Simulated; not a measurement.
**CsCaH3 (Pm-3m): convergence test of the k-point mesh**

How fine a k-point mesh does CsCaH3 (Pm-3m) need? A script is to give a convergence test of the k-point mesh; the system is CsCaH3 (Pm-3m).

Computed with an electronic-structure code through its Python package. Level of theory: DFT LDA, plane waves, PAW.

## Step 1: Starting point

The structure is cubic, space group Pm-3m (No. 221). The conventional cell has a = 4.621 Å, b = 4.621 Å, c = 4.621 Å, α = 90.00°, β = 90.00°, γ = 90.00°. Around Cs (site symmetry m-3m) lie 12 H at 3.27 Å. Around Ca (site symmetry m-3m) lie 6 H at 2.31 Å. H (site symmetry 4/mmm) is surrounded by 2 Ca at 2.31 Å and 4 Cs at 3.27 Å.

No structure file is read: the coordinates are typed or built in the script.

## Step 2: The script

Contents of kconv_cscah3.py:

```python
"""k-point test for CsCaH3."""

import dft as az
from ase import Atoms
from tabulate import tabulate


def main() -> None:
    atoms = Atoms(
        ["Cs", "Ca", "H", "H", "H"],
        scaled_positions=[
            [0.0, 0.0, 0.0],
            [0.5, 0.5, 0.5],
            [0.5, 0.0, 0.5],
            [0.0, 0.5, 0.5],
            [0.5, 0.5, 0.0],
        ],
        cell=[
            [4.621186, 0.0, 0.0],
            [0.0, 4.621186, 0.0],
            [0.0, 0.0, 4.621186],
        ],
        pbc=True,
    )
    xtal = az.Crystal.from_ase(atoms)

    calc = (
        xtal.calculation()
        .pseudopotentials("paw")
        .occupations(az.OccupationsMethod.FIXED)
        .functional("LDA")
        .stress()
    )

    rows = []
    for value in [(2, 2, 2), (3, 3, 3), (4, 4, 4), (5, 5, 5), (6, 6, 6)]:
        rep = calc.kpoints(*value).run(threads=1, pin="off").report
        rows.append((value, rep["free_energy_ev"] / len(rep["lattice"]["sites"]), rep["n_iterations"], sum(rep["stress_gpa"][i][i] for i in range(3)) / 3, rep["n_kpoints"]))

    print(tabulate(rows, headers=["mesh", "F/atom (eV)", "iterations", "P (GPa)", "k-points"], floatfmt=".4f", tablefmt="github"))

    # differences from the last row
    for row in rows[:-1]:
        shift = 1000 * (row[1] - rows[-1][1])
        print(f"{row[0]}: {shift:+.2f} meV/atom" + ("  (within 2 meV)" if abs(shift) < 2 else ""))


if __name__ == "__main__":
    main()
```

## Step 3: The input behind the calls

The engine receives this input (first run):

```yaml
crystal:
  lattice:
    - [4.621186, 0.0, 0.0]
    - [0.0, 4.621186, 0.0]
    - [0.0, 0.0, 4.621186]
  atoms:
    - { symbol: Cs, position: [0.0, 0.0, 0.0] }
    - { symbol: Ca, position: [0.5, 0.5, 0.5] }
    - { symbol: H, position: [0.5, 0.0, 0.5] }
    - { symbol: H, position: [0.0, 0.5, 0.5] }
    - { symbol: H, position: [0.5, 0.5, 0.0] }
kpoints:
  mp_grid:
    grid: [2, 2, 2]
hamiltonian:
  xc: lda
  pseudopotentials:
    kind: paw
scf:
  occupations:
    method: fixed
output:
  stress: true
```

## Step 4: Launch

The run is started by

```console
python kconv_cscah3.py
```

Output:

```text
DeckWarning: basis.ecutwfc = 420 eV, auto-derived from the records' recommended cutoffs: set by Cs (normal level)
| mesh      |   F/atom (eV) |   iterations |   P (GPa) |   k-points |
|-----------|---------------|--------------|-----------|------------|
| (2, 2, 2) |    -1465.2833 |            6 |   -1.6439 |          4 |
| (3, 3, 3) |    -1465.3099 |            6 |   -2.4104 |          4 |
| (4, 4, 4) |    -1465.3087 |            6 |   -2.3578 |         10 |
| (5, 5, 5) |    -1465.3088 |            6 |   -2.3624 |         10 |
| (6, 6, 6) |    -1465.3088 |            6 |   -2.3620 |         20 |
(2, 2, 2): +25.51 meV/atom
(3, 3, 3): -1.09 meV/atom  (within 2 meV)
(4, 4, 4): +0.09 meV/atom  (within 2 meV)
(5, 5, 5): -0.01 meV/atom  (within 2 meV)
```

(Warnings from the package without file and line.)

Wall time 4.9 s (1 thread, shared host).

## Step 5: What changed from run to run

The engine's inputs for some of the other runs:

Run 2, against run 1:

```diff
@@ -14 +14 @@
-    grid: [2, 2, 2]
+    grid: [3, 3, 3]
```

Run 4, against run 1:

```diff
@@ -14 +14 @@
-    grid: [2, 2, 2]
+    grid: [5, 5, 5]
```

Run 5, against run 1:

```diff
@@ -14 +14 @@
-    grid: [2, 2, 2]
+    grid: [6, 6, 6]
```

Lines on the test bed's own set-up are left out of the output.

## Step 6: The engine's runs

One row for each of the 5 runs:

```csv
run,k mesh,energy from run 5 (meV/atom),pressure (GPa),gap on the mesh (eV),SCF cycles,CPU time (s)
1,"[2, 2, 2]",25.51,-1.64,2.79,6,0.49
2,"[3, 3, 3]",-1.09,-2.41,3.69,6,0.38
3,"[4, 4, 4]",0.09,-2.36,2.81,6,0.7
4,"[5, 5, 5]",-0.01,-2.36,3.17,6,0.69
5,"[6, 6, 6]",0.00,-2.36,2.81,6,1.2
```

## Step 7: Outcome

| quantity | value |
| --- | --- |
| runs compared | 5 |
| last run but one, from the last | -0.01 meV/atom |
| within 5 meV/atom of the last run from | [3, 3, 3] |

**Reading.** From 3×3×3 on it stays within 2 meV an atom of the value at 6×6×6; the first row (2×2×2) is off by 25.5 meV and the last but one by 0.01 meV. It goes up and down, since the sum over k-points isn't variational. The pressure moves from -1.64 to -2.36 GPa. What to keep in mind:
- Pressure is positive in compression.
- This cell is a computed structure, which may not be the phase found in nature.
- Shifts are counted from the finest mesh, which is itself no proven limit.
